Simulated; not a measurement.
# MgO: energies, forces and stress near the listed structure

Aim: see how energy, forces, stress and gap of MgO answer to further strains and shifts, swapped elements, distortions that keep the symmetry. Nothing is relaxed unless a step says so.

Program: an electronic-structure code. Level of theory: DFT PBE, scalar-relativistic, plane waves, PAW. These are calculated values, not measurements.

## Step 1: The structure to begin with

It takes space group P6_3/mmc (No. 194, hexagonal). The conventional cell has a = 3.486 Å, b = 3.486 Å, c = 4.178 Å, α = 90.00°, β = 90.00°, γ = 120.00°. Mg (site symmetry -6m2) has 5 O at 2.01 to 2.09 Å as nearest neighbours. Around O (site symmetry -6m2) lie 5 Mg at 2.01 to 2.09 Å.

As a file:

```
Mg O
1.0
     3.48638    0.00000    0.00000
    -1.74319    3.01929    0.00000
     0.00000    0.00000    4.17804
Mg O
2 2
Cartesian
  1.7432 1.0064 3.1335
  0.0000 2.0129 1.0445
  1.7432 1.0064 1.0445
  0.0000 2.0129 3.1335
```

The structure comes from the Materials Project (structure only).

## Step 2: A distortion of lower symmetry

What differs from the listed cell: strain xx, yy, zz, yz, xz, xy = +0.8, +1.0, -0.1, +0.0, -1.0, +0.0 %; atoms moved by 0.03 Å root mean square, at most 0.04 Å.

File input.yaml:

```yaml
crystal:
  lattice:
    - [3.515001025, 0.0, -0.0348637786]
    - [-1.7575005125, 3.0487600842, 0.0174318893]
    - [-0.0417804122, 0.0, 4.1757015169]
  atoms:
    - { symbol: Mg, position: [0.6728805518, 0.3457610936, 0.75] }
    - { symbol: Mg, position: [0.3304328197, 0.6608656495, 0.25] }
    - { symbol: O, position: [0.6698168376, 0.3396336652, 0.25] }
    - { symbol: O, position: [0.3268697909, 0.6537395917, 0.75] }
basis:
  ecutwfc: 420
kpoints:
  mp_grid: { grid: [9, 9, 6] }
hamiltonian:
  xc: pbe
scf:
  occupations: { method: gaussian, width: 0.02 }
output:
  forces: true
  stress: true
  eigenvalues: true
  populations: true
```

The program printed, shortened:

```text
Warning: RAYON_NUM_THREADS=1 ignored (pool sized by the plan → 1); use --threads N
[...]
Pseudopotentials: kind: paw
Pseudopotential: Mg, paw, valence charge 10, recommended cutoff 420 eV (normal), Mg.paw
Pseudopotential: O, paw, valence charge 6, recommended cutoff 420 eV (normal), O.paw
Functional definition: PBE
[...]
Crystal: 4 atoms, lattice volume = 44.744 Å³
Basis set: ecut = 420 eV, 863 PW (Γ), exchange–correlation on 48×48×60 points (8 copies of the dense FFT grid, shifted against one another)
Bands: 20, of which v1, the nominal top of the filled ones, is band 16 counted from 1 (15 counted from 0)
Symmetry: 2 space group operations
Space group: C2 (ITA 5), of the structure as read, at distance tolerance 3.6e-5 Å
k-points: 140 of 486 (time reversal used)
[...]
SCF iter   1: F=—  HF=-4988.094721 eV  |F-HF|=—  |Δ(HF+E_count)|=         —  Δρ=1.21e-3  dr2=3.01e-4  ethr=1.77e-3  ⟨swp⟩=6.1  Hψ=13194  notcnv=0
[...]
SCF iter   6: F=-4988.095491 eV  HF=-4988.095491 eV  |F-HF|=1.81e-8  |Δ(HF+E_count)|=   2.16e-8  Δρ=5.30e-6  dr2=1.15e-8  ethr=3.13e-10  ⟨swp⟩=3.0  Hψ=10460  notcnv=0
[...]
SCF converged after 6 iterations
Free energy (F): -4988.095491 eV
[...]
E sigma→0 (E₀):  -4988.095491 eV
Fermi energy:    7.701301 eV
[...]
--- Forces (eV/Å), atoms counted from 1 ---
  atom   1  Mg     0.00000000    -0.54462851     0.00000000
  atom   2  Mg    -0.00000000     0.27434237    -0.00000000
  atom   3  O      0.00000000    -0.30906441     0.00000000
  atom   4  O     -0.00000000     0.57934005    -0.00000000
[...]
--- Stress (GPa, compression-positive) ---
        5.007490       0.000000       2.381070
        0.000000      -1.245145       0.000000
        2.381071       0.000000       4.010129
  P = ⅓ Tr σ = 2.5908 GPa (25.908 kbar)
--- Band table (eV; the first three rows and the last of 140) ---
  k-point 0: bands = ["-66.2847", "-66.2714", "-33.0682", "-33.0593", "-33.0462", "-33.0363", "-33.0170", "-32.9922", "-10.8337", "-9.4654", "2.4895", "4.2339", "4.4048", "5.2411", "5.2600", "6.0190", "9.3836", "15.4279", "18.2218", "18.3023"]
[...]
--- Löwdin populations: 4 sites ---
  site symbol       q [e]
     0     Mg      8.4580
     1     Mg      8.4584
     2      O      7.3991
     3      O      7.3997
  spilling = 0.008896 (of n_electrons = 32.000000)
```

It took 7.3 s on 1 thread of an x86-64 CPU, shared host; peak memory 0.44 GiB.

By site:

```csv
atom,Löwdin electrons
Mg1,8.46
Mg2,8.46
O3,7.40
O4,7.40
```

The Löwdin counts miss 0.28 of the 32 electrons, which the atomic orbitals do not span, so they are no charges.

## Step 3: A distortion that keeps the symmetry

What differs from the listed cell: strain xx, yy, zz, yz, xz, xy = +5.7, +5.7, -0.3, +0.0, +0.0, +0.0 %.

File input.yaml:

```yaml
crystal:
  lattice:
    - [3.6856592213, 0.0, 0.0]
    - [-1.8428296107, 3.1918745154, 0.0]
    - [0.0, 0.0, 4.1661755829]
  atoms:
    - { symbol: Mg, position: [0.66666667, 0.33333333, 0.75] }
    - { symbol: Mg, position: [0.33333333, 0.66666667, 0.25] }
    - { symbol: O, position: [0.66666667, 0.33333333, 0.25] }
    - { symbol: O, position: [0.33333333, 0.66666667, 0.75] }
basis:
  ecutwfc: 420
kpoints:
  mp_grid: { grid: [9, 9, 6] }
hamiltonian:
  xc: pbe
scf:
  occupations: { method: gaussian, width: 0.02 }
output:
  forces: true
  stress: true
  eigenvalues: true
  populations: true
```

The program printed, shortened:

```text
Warning: RAYON_NUM_THREADS=1 ignored (pool sized by the plan → 1); use --threads N
[...]
[... 4 set-up lines as earlier in the session ...]
[...]
Crystal: 4 atoms, lattice volume = 49.012 Å³
Basis set: ecut = 420 eV, 973 PW (Γ), exchange–correlation on 50×50×60 points (8 copies of the dense FFT grid, shifted against one another)
Bands: 20, of which v1, the nominal top of the filled ones, is band 16 counted from 1 (15 counted from 0)
Symmetry: 24 space group operations
Space group: P63/mmc (ITA 194), of the structure as read, at distance tolerance 3.7e-5 Å
k-points: 48 of 486
[...]
SCF iter   1: F=—  HF=-4988.008475 eV  |F-HF|=—  |Δ(HF+E_count)|=         —  Δρ=1.36e-3  dr2=5.51e-4  ethr=1.77e-3  ⟨swp⟩=6.0  Hψ=4404  notcnv=0
[...]
E sigma→0 (E₀):  -4988.009882 eV
Fermi energy:    6.498547 eV
[...]
--- Forces (eV/Å), atoms counted from 1 ---
  atom   1  Mg     0.00000000    -0.00000000     0.00000000
  atom   2  Mg    -0.00000000     0.00000000     0.00000000
  atom   3  O      0.00000000    -0.00000000     0.00000000
  atom   4  O     -0.00000000     0.00000000     0.00000000
[...]
--- Stress (GPa, compression-positive) ---
       -9.059096      -0.000000       0.000000
       -0.000000      -9.059096       0.000000
        0.000000       0.000000      -2.541733
  P = ⅓ Tr σ = -6.8866 GPa (-68.866 kbar)
--- Band table (eV; the first three rows and the last of 48) ---
  k-point 0: bands = ["-67.5212", "-67.5128", "-34.2985", "-34.2985", "-34.2766", "-34.2766", "-34.2736", "-34.2219", "-11.4103", "-10.2011", "1.9378", "3.4774", "3.4774", "4.4790", "4.4790", "4.9840", "8.0131", "13.9690", "16.6028", "16.6028"]
[...]
--- Löwdin populations: 4 sites ---
  site symbol       q [e]
     0     Mg      8.4680
     1     Mg      8.4680
     2      O      7.3825
     3      O      7.3825
  spilling = 0.009343 (of n_electrons = 32.000000)
```

Run time: 1.9 s. Hardware: 1 thread of an x86-64 CPU, shared host; peak memory 0.37 GiB.

Site by site:

```csv
atom,Löwdin electrons
Mg1,8.47
Mg2,8.47
O3,7.38
O4,7.38
```

The Löwdin counts miss 0.30 of the 32 electrons, which the atomic orbitals do not span, so they are no charges.

## Step 4: A change within the space group

Against the listed cell: strain xx, yy, zz, yz, xz, xy = -2.9, -2.9, -1.4, +0.0, +0.0, +0.0 %.

input.yaml: that of step 3 with these lines changed.

```diff
@@ -2,5 +2,5 @@
   lattice:
-    - [3.6856592213, 0.0, 0.0]
-    - [-1.8428296107, 3.1918745154, 0.0]
-    - [0.0, 0.0, 4.1661755829]
+    - [3.386632592, 0.0, 0.0]
+    - [-1.6933162961, 2.932909858, 0.0]
+    - [0.0, 0.0, 4.121178079]
   atoms:
```

The program printed, shortened:

```text
Warning: RAYON_NUM_THREADS=1 ignored (pool sized by the plan → 1); use --threads N
[...]
[... 4 set-up lines as earlier in the session ...]
[...]
Crystal: 4 atoms, lattice volume = 40.934 Å³
Basis set: ecut = 420 eV, 793 PW (Γ), exchange–correlation on 48×48×60 points (8 copies of the dense FFT grid, shifted against one another)
Bands: 20, of which v1, the nominal top of the filled ones, is band 16 counted from 1 (15 counted from 0)
[... 1 set-up line as earlier in the session ...]
Space group: P63/mmc (ITA 194), of the structure as read, at distance tolerance 3.4e-5 Å
k-points: 48 of 486
[...]
SCF iter   1: F=—  HF=-4987.926022 eV  |F-HF|=—  |Δ(HF+E_count)|=         —  Δρ=1.29e-3  dr2=2.55e-4  ethr=1.77e-3  ⟨swp⟩=6.1  Hψ=4521  notcnv=0
[...]
E sigma→0 (E₀):  -4987.926305 eV
Fermi energy:    8.948713 eV
[...]
--- Forces (eV/Å), atoms counted from 1 ---
  atom   1  Mg    -0.00000000    -0.00000000    -0.00000000
  atom   2  Mg     0.00000000     0.00000000     0.00000000
  atom   3  O     -0.00000000     0.00000000    -0.00000000
  atom   4  O      0.00000000    -0.00000000     0.00000000
[...]
--- Stress (GPa, compression-positive) ---
       16.903544       0.000000       0.000000
        0.000000      16.903544      -0.000000
        0.000000      -0.000000      14.926536
  P = ⅓ Tr σ = 16.2445 GPa (162.445 kbar)
--- Band table (eV; the first three rows and the last of 48) ---
  k-point 0: bands = ["-64.9975", "-64.9806", "-31.8003", "-31.7651", "-31.7651", "-31.7312", "-31.7312", "-31.7019", "-10.2360", "-8.6760", "3.1149", "5.1800", "5.1800", "6.1063", "6.1063", "7.0402", "10.8572", "17.0849", "19.7403", "20.2128"]
[...]
--- Löwdin populations: 4 sites ---
  site symbol       q [e]
     0     Mg      8.4475
     1     Mg      8.4475
     2      O      7.4166
     3      O      7.4166
  spilling = 0.008494 (of n_electrons = 32.000000)
```

Wall time 1.5 s (1 thread of an x86-64 CPU, shared host); peak memory 0.38 GiB.

By site:

```csv
atom,Löwdin electrons
Mg1,8.45
Mg2,8.45
O3,7.42
O4,7.42
```

The Löwdin counts miss 0.27 of the 32 electrons, which the atomic orbitals do not span, so they are no charges.

## Step 5: One element swapped, cell strained: Mg → Ba, first probe

What differs from the listed cell: Ba takes all sites of Mg, and lengths are scaled by 1.214 as a first guess of the size; strain xx, yy, zz, yz, xz, xy = -0.8, -0.8, -0.8, +0.0, +0.0, +0.0 %.

File input.yaml:

```yaml
crystal:
  lattice:
    - [4.2021702449, 0.0, 0.0]
    - [-2.1010851225, 3.6391861831, 0.0]
    - [0.0, 0.0, 5.0358398281]
  atoms:
    - { symbol: Ba, position: [0.66666667, 0.33333333, 0.75] }
    - { symbol: Ba, position: [0.33333333, 0.66666667, 0.25] }
    - { symbol: O, position: [0.66666667, 0.33333333, 0.25] }
    - { symbol: O, position: [0.33333333, 0.66666667, 0.75] }
basis:
  ecutwfc: 420
kpoints:
  mp_grid: { grid: [6, 6, 4] }
hamiltonian:
  xc: pbe
scf:
  occupations: { method: gaussian, width: 0.1 }
output:
  forces: true
  stress: true
  eigenvalues: true
```

The program printed, shortened:

```text
[...]
SCF converged after 7 iterations
Free energy (F): -13037.427678 eV
[...]
E sigma→0 (E₀):  -13037.427678 eV
Fermi energy:    11.289199 eV
[...]
--- Forces (eV/Å), atoms counted from 1 ---
  atom   1  Ba     0.00000000    -0.00000000     0.00000000
  atom   2  Ba    -0.00000000     0.00000000     0.00000000
  atom   3  O      0.00000000    -0.00000000     0.00000000
  atom   4  O     -0.00000000     0.00000000     0.00000000
[...]
--- Stress (GPa, compression-positive) ---
       24.603647       0.000000       0.000000
        0.000000      24.603647       0.000000
        0.000000       0.000000      33.423343
  P = ⅓ Tr σ = 27.5435 GPa (275.435 kbar)
--- Band table (eV; the first three rows and the last of 21) ---
  k-point 0: bands = ["-15.6613", "-14.7088", "-6.1522", "-5.3919", "-2.2811", "-0.9552", "-0.9552", "0.0660", "0.0660", "0.5260", "7.5689", "7.5689", "8.5514", "8.5514", "9.1756", "10.6312", "12.5073", "14.6297", "14.6297", "16.4468"]
[...]
```

It took 1.6 s on 1 thread of an x86-64 CPU, shared host; peak memory 0.4 GiB.

(Part 1 of 2 ends here.)
